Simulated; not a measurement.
Debugging a comparison of functionals at one structure of LuBC, space group P6_3/mmc (Python API).

The script reads `lubc.cif`:
```cif
data_LuBC
_cell_length_a 2.991068
_cell_length_b 2.991068
_cell_length_c 7.744180
_cell_angle_alpha 90.00000
_cell_angle_beta 90.00000
_cell_angle_gamma 120.00000
_symmetry_space_group_name_H-M 'P 1'
_symmetry_Int_Tables_number 1
loop_
_symmetry_equiv_pos_as_xyz
'x, y, z'
loop_
_atom_site_label
_atom_site_type_symbol
_atom_site_fract_x
_atom_site_fract_y
_atom_site_fract_z
Lu1 Lu    0.000000    0.000000    0.000000
Lu2 Lu    0.000000    0.000000    0.500000
B3 B    0.666667    0.333333    0.250000
B4 B    0.333333    0.666667    0.750000
C5 C    0.666667    0.333333    0.750000
C6 C    0.333333    0.666667    0.250000
```

`run_xc.py`:
```python
"""Functional comparison for LuBC (totals differ with the potentials too)."""

import csv
import logging
import sys

import dft
from ase.io import read

logging.basicConfig(stream=sys.stdout, format="%(levelname)s:%(name)s:%(message)s")
logger = logging.getLogger("run")
logger.setLevel(logging.INFO)

atoms = read("lubc.cif")
xtal = dft.Crystal.from_ase(atoms)

setup = xtal.calculation()
setup = setup.basis(420)
setup = setup.occupations("Gaussian")
setup = setup.kpoints(0, 4, 4)
setup = setup.pseudopotentials("paw")
setup = setup.forces()
setup = setup.stress()

rows = []
for value in ["r2scan", "pbe", "lda"]:
    rep = setup.functional(value).run(threads=1).report
    rows.append((value, rep["free_energy_ev"] / len(rep["lattice"]["sites"]), rep["n_iterations"], sum(rep["stress_gpa"][i][i] for i in range(3)) / 3, max(abs(f) for row in rep["forces_ev_ang"] for f in row), rep["n_kpoints"]))

with open("xc.csv", "w", newline="") as handle:
    writer = csv.writer(handle)
    writer.writerow(["functional", "F/atom (eV)", "iterations", "P (GPa)", "max component (eV/A)", "k-points"])
    writer.writerows([round(v, 5) if isinstance(v, float) else v for v in row] for row in rows)
print(open("xc.csv").read())
```

```console
$ python run_xc.py
Traceback (most recent call last):
  File "run_xc.py", line 27, in <module>
    rep = setup.functional(value).run(threads=1).report
          ~~~~~~~~~~~~~~~~~~~~~~~~~~~^^^^^^^^^^^
  ...
dft.RefusalError: invalid value for `kpoints.mp_grid.grid`: each dimension must be in 1..=255
$ echo $?
1
```
(Library frames cut from the traceback.)

What is wrong, and how is it mended?

The fault: a mesh division is zero. The change:

```diff
--- before
+++ after
@@ -19,3 +19,3 @@
 setup = setup.occupations("Gaussian")
-setup = setup.kpoints(0, 4, 4)
+setup = setup.kpoints(mesh=(10, 10, 4))
 setup = setup.pseudopotentials("paw")
```

With that change:

```console
$ python run_xc.py
DeckWarning: the atoms were moved onto the symmetric positions of the space group found under crystal.symmetry.tolerance 1.0e-5 (fractional; no operation is sought that the atoms, as they stand in a round, miss by more than twice it, and no atom is moved by as much as it), and the run uses the moved positions. Before a round's move an operation carried an atom to 2.99e-6 Å from where it should land, the largest such distance. Atom 2 (counting from 0) moved farthest, by 1.73e-6 Å; the longest [...]
DeckWarning: basis.ecutwfc = 420 eV is below the records' recommended 500 eV, and the density's cutoff is lower with it unless basis.ecutrho_ratio is high enough to keep the records' density cutoff: compare with a run at a higher cutoff
functional,F/atom (eV),iterations,P (GPa),max component (eV/A),k-points
r2scan,-5051.09309,9,-2.58277,0.0,42
pbe,-5046.79006,9,-0.46801,0.0,42
lda,-4962.45547,9,-12.60065,0.0,42
```
(Warnings from the package without file and line, shortened.)

What to keep in mind:
- The cutoff lies under the one recommended for these potentials in some of the runs.
- Under the recommended cutoff a pressure can be off by several GPa, even in sign.
- The mesh is modest for a metal, so energies can be off by several to tens of meV an atom and pressures by half a GPa or more; differences at equal mesh fare better.
- Forces vanish by symmetry here and test nothing.
- Pressure is positive in compression.
- The structure comes from a database of computed cells and needn't be a stable or known phase.
- Total energies of different functionals can't be compared; pressures, moments and gaps at this one structure can.
- Wall time of the script: 30 s on 1 thread of Arm Neoverse V1, with other jobs on the host, peak memory 0.57 GiB.
